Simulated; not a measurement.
# Fac-[CrF3(NH3)3]- (CrF3H9N3−) (triplet): single points with varied inputs

Aim: run fac-[CrF3(NH3)3]- (CrF3H9N3−) (triplet) under a spread of inputs, and see what each costs and gives.

Method: the settings change from run to run; program: unnamed code, Gaussian basis.

## 1. The geometry

The geometry comes from an earlier relaxation with PBE0-D4/def2-SVPD; it is a stationary point, not always the lowest conformer.

16 atoms, charge -1, spin multiplicity 3.

Atoms are counted from 1 here; the program's logs count them from 0.

Bond lengths: Cr1–F2 1.867 Å, Cr1–N3 2.104 Å, Cr1–F7 1.868 Å, Cr1–N8 2.103 Å, Cr1–F12 1.867 Å, Cr1–N13 2.104 Å, N3–H4 1.020 Å, N3–H5 1.020 Å, N3–H6 1.022 Å, N8–H9 1.020 Å, N8–H10 1.020 Å, N8–H11 1.021 Å, N13–H14 1.020 Å, N13–H15 1.021 Å, N13–H16 1.020 Å. Angles: F2–Cr1–N3 175.2°, F2–Cr1–F7 98.4°, F2–Cr1–N8 84.7°, F2–Cr1–F12 98.4°, F2–Cr1–N13 84.6°, N3–Cr1–F7 84.7°, N3–Cr1–N8 91.9°, N3–Cr1–F12 84.7°, N3–Cr1–N13 92.0°, F7–Cr1–N8 175.2°, F7–Cr1–F12 98.4°, F7–Cr1–N13 84.6°, N8–Cr1–F12 84.7°, N8–Cr1–N13 92.1°, F12–Cr1–N13 175.3°, Cr1–N3–H4 103.7°, Cr1–N3–H5 104.1°, Cr1–N3–H6 119.4° and more.

As a file:

```xyz
16
charge -1, multiplicity 3
Cr    0.45237    0.45550    0.44779
F     0.31765    0.32191    2.30559
N     0.47879    0.48089   -1.65559
H     1.45510    0.29562   -1.88736
H     0.25562    1.44705   -1.89591
H    -0.12989   -0.15636   -2.17231
F     2.30908    0.31613    0.29731
N    -1.65024    0.48782    0.49192
H    -1.88289    1.46019    0.28807
H    -1.87936    0.28641    1.46558
H    -2.17469   -0.13387   -0.12607
F     0.30468    2.31090    0.29629
N     0.49683   -1.64707    0.49720
H     1.47407   -1.87054    0.30666
H    -0.11181   -2.17848   -0.12771
H     0.28470   -1.87609    1.46858
```

## 2. wPBEh/def2-mTZVPP

Options: restricted open-shell orbitals, atoms shaken by 0.08 Å.

Input file in.yaml:

```yaml
crystal:
  periodic: [false, false, false]
  atoms:
    - {symbol: Cr, position_ang: [0.398513, 0.383723, 0.502556]}
    - {symbol: F, position_ang: [0.112837, 0.447327, 2.445032]}
    - {symbol: N, position_ang: [0.441772, 0.494365, -1.656291]}
    - {symbol: H, position_ang: [1.546546, 0.120701, -1.872500]}
    - {symbol: H, position_ang: [0.212774, 1.376054, -1.929493]}
    - {symbol: H, position_ang: [-0.057175, -0.169169, -2.130003]}
    - {symbol: F, position_ang: [2.293088, 0.267208, 0.388888]}
    - {symbol: N, position_ang: [-1.524968, 0.408386, 0.692942]}
    - {symbol: H, position_ang: [-1.923348, 1.613018, 0.231134]}
    - {symbol: H, position_ang: [-1.849105, 0.293005, 1.396325]}
    - {symbol: H, position_ang: [-2.339711, -0.234039, -0.021622]}
    - {symbol: F, position_ang: [0.343251, 2.395292, 0.155032]}
    - {symbol: N, position_ang: [0.424442, -1.791832, 0.626600]}
    - {symbol: H, position_ang: [1.509760, -1.860532, 0.278736]}
    - {symbol: H, position_ang: [-0.057213, -2.064708, -0.191518]}
    - {symbol: H, position_ang: [0.193652, -1.777873, 1.436020]}
basis:
  gaussian: {orbitals: def2-mTZVPP}
total_charge: -1
magnetization: {spin_polarized: false, initial_magnetization: 2}
hamiltonian: {xc: {name: wPBEh}}
```

Command:

```sh
$ dft run in.yaml --threads 4 --pin off --events-out ev --progress --plain --max-ram 8704MiB
```

The program printed:

```text
Functional definition: wPBEh
  name "wPBEh"
  cite "Heyd, Scuseria & Ernzerhof, J. Chem. Phys. 118, 8207 (2003) doi:10.1063/1.1564060"
  cite "Krukau, Vydrov, Izmaylov & Scuseria, J. Chem. Phys. 125, 224106 (2006) doi:10.1063/1.2404663"
  cite "Heyd & Scuseria, J. Chem. Phys. 120, 7274 (2004) doi:10.1063/1.1668634"
  cite "Ernzerhof & Perdew, J. Chem. Phys. 109, 3313 (1998) doi:10.1063/1.476928"
  cite "Perdew, Burke & Ernzerhof, Phys. Rev. Lett. 77, 3865 (1996) doi:10.1103/PhysRevLett.77.3865"
  parent pbe
  parameter a = 0.25
  parameter omega = 0.11/bohr
  exchange = wpbe_x - a*pbe_x_sr(omega) + a*exact_x_sr(omega)
  correlation = pbe_c
1880 factors; their error is unknown
127 factors; integrals over basis functions are off by at most 2.4e-7 eV
mean field evaluation 1: about -41161.5600 eV, gradient 8.3e1 eV
mean field evaluation 2: about -41026.4890 eV, gradient 2.2e2 eV
mean field evaluation 4: about -41146.9327 eV, gradient 1.3e2 eV
mean field evaluation 8: about -41174.9552 eV, gradient 4.9e-1 eV
mean field evaluation 16: about -41175.2967 eV, gradient 9.4e-3 eV
mean field evaluation 32: about -40958.2041 eV, gradient 1.8e2 eV
mean field evaluation 64: about -40940.6172 eV, gradient 2.0e2 eV
mean field evaluation 96: about -41175.2856 eV, gradient 7.9e-1 eV
mean field evaluation 128: about -41120.0616 eV, gradient 1.4e2 eV
mean field -41175.29673490 eV, -1513.1642453890 hartree, gradient 2.3e-6 eV, S^2 2.000000; 5 other end points of the search recorded, 0 dependent functions left out
reference -41175.29681224 eV, -1513.1642482314 hartree; 42, 40 occupied and 180, 182 virtual orbitals, 1880 factors
Total energy: -41175.29681224 eV, -1513.1642482314 hartree
```

Run time: 76 s. Hardware: 4 threads of Arm Neoverse V1, shared host; peak memory 1.7 GiB.

## 3. HF/def2-mTZVP

Set apart from the defaults: a grid of angular degree 23, the search for lower states set to light.

Input file in.yaml:

```yaml
crystal:
  periodic: [false, false, false]
  atoms:
    - {symbol: Cr, position_ang: [0.452369, 0.455505, 0.447788]}
    - {symbol: F, position_ang: [0.317645, 0.321906, 2.305591]}
    - {symbol: N, position_ang: [0.478794, 0.480885, -1.655587]}
    - {symbol: H, position_ang: [1.455099, 0.295621, -1.887363]}
    - {symbol: H, position_ang: [0.255621, 1.447049, -1.895911]}
    - {symbol: H, position_ang: [-0.129885, -0.156363, -2.172310]}
    - {symbol: F, position_ang: [2.309083, 0.316126, 0.297312]}
    - {symbol: N, position_ang: [-1.650245, 0.487816, 0.491923]}
    - {symbol: H, position_ang: [-1.882887, 1.460192, 0.288065]}
    - {symbol: H, position_ang: [-1.879356, 0.286415, 1.465575]}
    - {symbol: H, position_ang: [-2.174687, -0.133868, -0.126067]}
    - {symbol: F, position_ang: [0.304683, 2.310904, 0.296287]}
    - {symbol: N, position_ang: [0.496830, -1.647073, 0.497204]}
    - {symbol: H, position_ang: [1.474068, -1.870538, 0.306655]}
    - {symbol: H, position_ang: [-0.111815, -2.178479, -0.127709]}
    - {symbol: H, position_ang: [0.284703, -1.876087, 1.468578]}
basis:
  gaussian: {orbitals: def2-mTZVP, final_grid: {core_spheres: 8, valence_spheres: 7, degree: 23}}
total_charge: -1
magnetization: {spin_polarized: true, initial_magnetization: 2}
hamiltonian: {xc: {name: HF}}
scf: {lower_state_search: light}
output: {forces: true}
```

Launched as before.

The program printed (excerpt; [...] marks lines left out):

```text
Functional definition: HF
  name "HF"
  cite "Fock, Z. Phys. 61, 126 (1930) doi:10.1007/BF01340294"
  parent pbe
[...]
1575 factors; integrals over basis functions are off by at most 9.8e-4 eV
[...]
mean field -41104.28823624 eV, -1510.5547311945 hartree, gradient 2.1e-5 eV, S^2 3.012509; 7 other end points of the search recorded, 0 dependent functions left out
[...]
reference -41104.28823624 eV, -1510.5547311945 hartree; 42, 40 occupied and 132, 134 virtual orbitals, 1575 factors
Total energy: -41104.28823624 eV, -1510.5547311945 hartree
Atom 0 at     0.452369     0.455505     0.447788 Å, force     0.336144     0.326675     0.314411 eV/Å
Atom 1 at     0.317645     0.321906     2.305591 Å, force     0.016137     0.020406     0.444612 eV/Å
Atom 2 at     0.478794     0.480885    -1.655587 Å, force     0.192614     0.193068    -1.012185 eV/Å
[...]
Atom 6 at     2.309083     0.316126     0.297312 Å, force     0.441508     0.020299     0.016892 eV/Å
Atom 7 at    -1.650245     0.487816     0.491923 Å, force    -1.022727     0.193226     0.197070 eV/Å
Atom 8 at    -1.882887     1.460192     0.288065 Å, force     0.017892    -0.725824     0.221073 eV/Å
Atom 9 at    -1.879356     0.286415     1.465575 Å, force     0.016332     0.217939    -0.725017 eV/Å
Atom 10 at    -2.174687    -0.133868    -0.126067 Å, force     0.313636     0.245462     0.246596 eV/Å
Atom 11 at     0.304683     2.310904     0.296287 Å, force     0.013548     0.443437     0.014388 eV/Å
Atom 12 at     0.496830    -1.647073     0.497204 Å, force     0.199501    -1.012396     0.204193 eV/Å
Atom 13 at     1.474068    -1.870538     0.306655 Å, force    -0.728507     0.008167     0.210116 eV/Å
Atom 14 at    -0.111815    -2.178479    -0.127709 Å, force     0.235533     0.314536     0.248749 eV/Å
Atom 15 at     0.284703    -1.876087     1.468578 Å, force     0.228348     0.015339    -0.722309 eV/Å
Dipole moment:    -0.418513    -0.407372    -0.394675 e Å
```

Wall time 51 s (4 threads of Arm Neoverse V1, shared host); peak memory 0.7 GiB.

Largest force 1.059 eV/Å, ⟨S²⟩ 3.013. The spin excess of 1.01 shows a contaminated determinant.

## 4. r2SCAN/def2-mTZVPP

This run has atoms shaken by 0.03 Å, a grid of angular degree 47, high accuracy.

Input file in.yaml:

```yaml
crystal:
  periodic: [false, false, false]
  atoms:
    - {symbol: Cr, position_ang: [0.455529, 0.452049, 0.467985]}
    - {symbol: F, position_ang: [0.317819, 0.345445, 2.306570]}
    - {symbol: N, position_ang: [0.455123, 0.477910, -1.636036]}
    - {symbol: H, position_ang: [1.468780, 0.290157, -1.893307]}
    - {symbol: H, position_ang: [0.311283, 1.441167, -1.870805]}
    - {symbol: H, position_ang: [-0.131532, -0.143851, -2.196496]}
    - {symbol: F, position_ang: [2.322412, 0.284347, 0.234534]}
    - {symbol: N, position_ang: [-1.672678, 0.504499, 0.471872]}
    - {symbol: H, position_ang: [-1.879114, 1.444674, 0.294052]}
    - {symbol: H, position_ang: [-1.922800, 0.324098, 1.491846]}
    - {symbol: H, position_ang: [-2.153284, -0.148158, -0.116861]}
    - {symbol: F, position_ang: [0.285626, 2.351267, 0.300145]}
    - {symbol: N, position_ang: [0.503938, -1.606743, 0.488018]}
    - {symbol: H, position_ang: [1.480559, -1.862347, 0.344500]}
    - {symbol: H, position_ang: [-0.133128, -2.169950, -0.106333]}
    - {symbol: H, position_ang: [0.263414, -1.871014, 1.485033]}
basis:
  gaussian: {orbitals: def2-mTZVPP, final_grid: {core_spheres: 20, valence_spheres: 16, degree: 47}}
total_charge: -1
magnetization: {spin_polarized: true, initial_magnetization: 2}
hamiltonian: {xc: {name: r2SCAN}}
accuracy: high
output: {forces: true}
```

Same command.

The program printed (excerpt; [...] marks lines left out):

```text
Functional definition: r2SCAN
  name "r2SCAN"
  cite "Furness, Kaplan, Ning, Perdew & Sun, J. Phys. Chem. Lett. 11, 8208 (2020) doi:10.1021/acs.jpclett.0c02405"
  cite "Furness, Kaplan, Ning, Perdew & Sun, J. Phys. Chem. Lett. 11, 9248 (2020) doi:10.1021/acs.jpclett.0c03077"
  parent r2scan
[...]
4701 factors; integrals over basis functions are off by at most 3.8e-8 eV
[...]
mean field -41193.45768392 eV, -1513.8316479557 hartree, gradient 2.4e-8 eV, S^2 2.976518; 4 other end points of the search recorded, 0 dependent functions left out
[...]
reference -41193.45769418 eV, -1513.8316483328 hartree; 42, 40 occupied and 180, 182 virtual orbitals, 4701 factors
Total energy: -41193.45769418 eV, -1513.8316483328 hartree
Atom 0 at     0.455529     0.452049     0.467985 Å, force    -0.020753     0.806996    -0.505278 eV/Å
[...]
Atom 6 at     2.322412     0.284347     0.234534 Å, force    -0.276696     0.099416     0.171373 eV/Å
Atom 7 at    -1.672678     0.504499     0.471872 Å, force     0.639611    -1.574404     2.711506 eV/Å
Atom 8 at    -1.879114     1.444674     0.294052 Å, force    -0.477412     2.007967    -0.690287 eV/Å
Atom 9 at    -1.922800     0.324098     1.491846 Å, force     0.387295     0.107123    -1.189299 eV/Å
Atom 10 at    -2.153284    -0.148158    -0.116861 Å, force    -0.515190    -0.463344    -0.675387 eV/Å
Atom 11 at     0.285626     2.351267     0.300145 Å, force     0.070730    -0.647992     0.025620 eV/Å
Atom 12 at     0.503938    -1.606743     0.488018 Å, force    -0.892934    -1.163222     1.343919 eV/Å
Atom 13 at     1.480559    -1.862347     0.344500 Å, force     0.322064    -0.055202    -0.220444 eV/Å
Atom 14 at    -0.133128    -2.169950    -0.106333 Å, force     0.305183     0.299029    -0.118446 eV/Å
Atom 15 at     0.263414    -1.871014     1.485033 Å, force     0.318728     0.432456    -0.839306 eV/Å
Dipole moment:    -1.056615    -1.082700    -1.033040 e Å
```

Wall time 49 s (4 threads of Arm Neoverse V1, shared host); peak memory 1.8 GiB.

Largest force 3.200 eV/Å, ⟨S²⟩ 2.977. The spin excess of 0.98 shows a contaminated determinant.

## 5. PBE0/cc-pVTZ

Options: D4 dispersion, the search for lower states set to light.

Input file in.yaml:

```yaml
crystal:
  periodic: [false, false, false]
  atoms:
    - {symbol: Cr, position_ang: [0.452369, 0.455505, 0.447788]}
    - {symbol: F, position_ang: [0.317645, 0.321906, 2.305591]}
    - {symbol: N, position_ang: [0.478794, 0.480885, -1.655587]}
    - {symbol: H, position_ang: [1.455099, 0.295621, -1.887363]}
    - {symbol: H, position_ang: [0.255621, 1.447049, -1.895911]}
    - {symbol: H, position_ang: [-0.129885, -0.156363, -2.172310]}
    - {symbol: F, position_ang: [2.309083, 0.316126, 0.297312]}
    - {symbol: N, position_ang: [-1.650245, 0.487816, 0.491923]}
    - {symbol: H, position_ang: [-1.882887, 1.460192, 0.288065]}
    - {symbol: H, position_ang: [-1.879356, 0.286415, 1.465575]}
    - {symbol: H, position_ang: [-2.174687, -0.133868, -0.126067]}
    - {symbol: F, position_ang: [0.304683, 2.310904, 0.296287]}
    - {symbol: N, position_ang: [0.496830, -1.647073, 0.497204]}
    - {symbol: H, position_ang: [1.474068, -1.870538, 0.306655]}
    - {symbol: H, position_ang: [-0.111815, -2.178479, -0.127709]}
    - {symbol: H, position_ang: [0.284703, -1.876087, 1.468578]}
basis:
  gaussian: {orbitals: cc-pVTZ}
total_charge: -1
magnetization: {spin_polarized: true, initial_magnetization: 2}
hamiltonian: {xc: {name: PBE0}, dispersion: d4}
scf: {lower_state_search: light}
```

Launched as before.

The program printed:

```text
Functional definition: PBE0
  name "PBE0"
  cite "Adamo & Barone, J. Chem. Phys. 110, 6158 (1999) doi:10.1063/1.478522"
  cite "Perdew, Burke & Ernzerhof, Phys. Rev. Lett. 77, 3865 (1996) doi:10.1103/PhysRevLett.77.3865"
  parent pbe
  parameter a = 0.25
  parameter kappa = 0.804
  parameter beta = 0.06672455060314922
  exchange = (1 - a)*pbe_x(kappa = kappa, mu = beta*pi^2/3) + a*exact_x
  correlation = pbe_c(beta = beta)
2111 factors; their error is unknown
mean field evaluation 1: about -41168.5752 eV, gradient 5.6e1 eV
mean field evaluation 2: about -41034.5938 eV, gradient 1.6e2 eV
mean field evaluation 4: about -41169.8067 eV, gradient 5.8e1 eV
mean field evaluation 8: about -41180.8027 eV, gradient 1.7e1 eV
mean field evaluation 16: about -41182.1026 eV, gradient 5.7e-3 eV
mean field -41182.26522889 eV, -1513.4203328197 hartree, gradient 3.8e-5 eV, S^2 3.008965; 0 other end points of the search recorded, 0 dependent functions left out
reference -41182.26528132 eV, -1513.4203347464 hartree; 42, 40 occupied and 332, 334 virtual orbitals, 2111 factors
Total energy: -41182.60878667 eV, -1513.4329583353 hartree
```

Run time: 43 s. Hardware: 4 threads of Arm Neoverse V1, shared host; peak memory 2.2 GiB.

⟨S²⟩ 3.009. The spin excess of 1.01 shows a contaminated determinant.

## 6. RPBE/def2-TZVP

in.yaml: that of step 5 with these lines changed.

```diff
@@ -20,6 +20,6 @@
 basis:
-  gaussian: {orbitals: cc-pVTZ}
+  gaussian: {orbitals: def2-TZVP}
 total_charge: -1
 magnetization: {spin_polarized: true, initial_magnetization: 2}
-hamiltonian: {xc: {name: PBE0}, dispersion: d4}
-scf: {lower_state_search: light}
+hamiltonian: {xc: {name: RPBE}}
+scf: {omitted_lower_state_checks: [starts]}
```

The command is unchanged.

The program printed:

```text
Functional definition: RPBE
  name "RPBE"
  cite "Hammer, Hansen & Nørskov, Phys. Rev. B 59, 7413 (1999) doi:10.1103/PhysRevB.59.7413"
  cite "Perdew, Burke & Ernzerhof, Phys. Rev. Lett. 77, 3865 (1996) doi:10.1103/PhysRevLett.77.3865"
  parameter kappa = 0.804
  parameter beta = 0.06672455060314922
  exchange = rpbe_x(kappa = kappa, mu = beta*pi^2/3)
  correlation = pbe_c(beta = beta)
these checks for a lower state are left out or cut short: starts
1758 factors; their error is unknown
mean field evaluation 1: about -41177.3035 eV, gradient 7.2e1 eV
mean field evaluation 2: about -40952.1314 eV, gradient 2.1e2 eV
mean field evaluation 4: about -41177.3736 eV, gradient 7.9e1 eV
mean field evaluation 8: about -41197.8827 eV, gradient 5.7e0 eV
mean field evaluation 16: about -41198.0408 eV, gradient 6.3e-2 eV
mean field -41197.99198131 eV, -1513.9982803110 hartree, gradient 2.0e-5 eV, S^2 2.996966; 0 other end points of the search recorded, 0 dependent functions left out
reference -41197.99205564 eV, -1513.9982830429 hartree; 42, 40 occupied and 243, 245 virtual orbitals, 1758 factors
Total energy: -41197.99205564 eV, -1513.9982830429 hartree
Checks for a lower state left out: starts
```

It took 10 s on 4 threads of Arm Neoverse V1, shared host.

⟨S²⟩ 2.997. The spin excess of 1.00 shows a contaminated determinant.

## 7. wPBEh/cc-pVTZ

Options: multiplicity 5, atoms shaken by 0.03 Å.

Input file in.yaml:

```yaml
crystal:
  periodic: [false, false, false]
  atoms:
    - {symbol: Cr, position_ang: [0.415982, 0.423045, 0.487926]}
    - {symbol: F, position_ang: [0.300855, 0.331943, 2.276093]}
    - {symbol: N, position_ang: [0.419986, 0.407541, -1.632181]}
    - {symbol: H, position_ang: [1.481381, 0.259839, -1.855447]}
    - {symbol: H, position_ang: [0.275375, 1.399065, -1.882807]}
    - {symbol: H, position_ang: [-0.142340, -0.171520, -2.169530]}
    - {symbol: F, position_ang: [2.326168, 0.311190, 0.260790]}
    - {symbol: N, position_ang: [-1.719003, 0.450972, 0.503098]}
    - {symbol: H, position_ang: [-1.893249, 1.424271, 0.261457]}
    - {symbol: H, position_ang: [-1.922179, 0.301613, 1.473025]}
    - {symbol: H, position_ang: [-2.134616, -0.105417, -0.182802]}
    - {symbol: F, position_ang: [0.260663, 2.346035, 0.340380]}
    - {symbol: N, position_ang: [0.418443, -1.660211, 0.475061]}
    - {symbol: H, position_ang: [1.435475, -1.827350, 0.301259]}
    - {symbol: H, position_ang: [-0.126987, -2.228400, -0.128710]}
    - {symbol: H, position_ang: [0.289367, -1.907364, 1.435464]}
basis:
  gaussian: {orbitals: cc-pVTZ}
total_charge: -1
magnetization: {spin_polarized: true, initial_magnetization: 4}
hamiltonian: {xc: {name: wPBEh}}
```

Launched as before.

The program printed (excerpt; [...] marks lines left out):

```text
Functional definition: wPBEh
  name "wPBEh"
  cite "Heyd, Scuseria & Ernzerhof, J. Chem. Phys. 118, 8207 (2003) doi:10.1063/1.1564060"
  cite "Krukau, Vydrov, Izmaylov & Scuseria, J. Chem. Phys. 125, 224106 (2006) doi:10.1063/1.2404663"
  cite "Heyd & Scuseria, J. Chem. Phys. 120, 7274 (2004) doi:10.1063/1.1668634"
  cite "Ernzerhof & Perdew, J. Chem. Phys. 109, 3313 (1998) doi:10.1063/1.476928"
  cite "Perdew, Burke & Ernzerhof, Phys. Rev. Lett. 77, 3865 (1996) doi:10.1103/PhysRevLett.77.3865"
  parent pbe
[...]
2111 factors; their error is unknown
141 factors; integrals over basis functions are off by at most 2.8e-7 eV
[...]
mean field -41183.62411228 eV, -1513.4702708632 hartree, gradient 4.1e-5 eV, S^2 6.014255; 4 other end points of the search recorded, 0 dependent functions left out
reference -41183.62418167 eV, -1513.4702734133 hartree; 43, 39 occupied and 331, 335 virtual orbitals, 2111 factors
Total energy: -41183.62418167 eV, -1513.4702734133 hartree
```

Run time: 66 s. Hardware: 4 threads of Arm Neoverse V1, shared host; peak memory 2.9 GiB.

⟨S²⟩ 6.014.

## 8. The runs in one table

```csv
level,charge,multiplicity,geometry,functions,energy (eV),time
wPBEh/def2-mTZVPP,-1,3,shaken,222,-41175.297,76 s
HF/def2-mTZVP,-1,3,relaxed,174,-41104.288,51 s
r2SCAN/def2-mTZVPP,-1,3,shaken,222,-41193.458,49 s
PBE0/cc-pVTZ,-1,3,relaxed,374,-41182.609,43 s
RPBE/def2-TZVP,-1,3,relaxed,285,-41197.992,10 s
wPBEh/cc-pVTZ,-1,5,shaken,374,-41183.624,66 s
```

## 9. What came out

| quantity | value |
| --- | --- |
| runs | 6 |
| quickest | RPBE/def2-TZVP, 10 s |
| slowest | wPBEh/def2-mTZVPP, 76 s |
| spread of total energies, same state and geometry | 93.7 eV |

In words: wPBEh/def2-mTZVPP took 8 times as long as RPBE/def2-TZVP. The jobs differ in tasks and options as well as level. The totals spread over 94 eV; they can't be compared across methods or bases. At the PBE0-D4/def2-SVPD geometry and in the same state, runs without warnings or point charges leave forces up to 1.06 eV/Å (HF/def2-mTZVP), against 3.2 eV/Å where the atoms were moved.
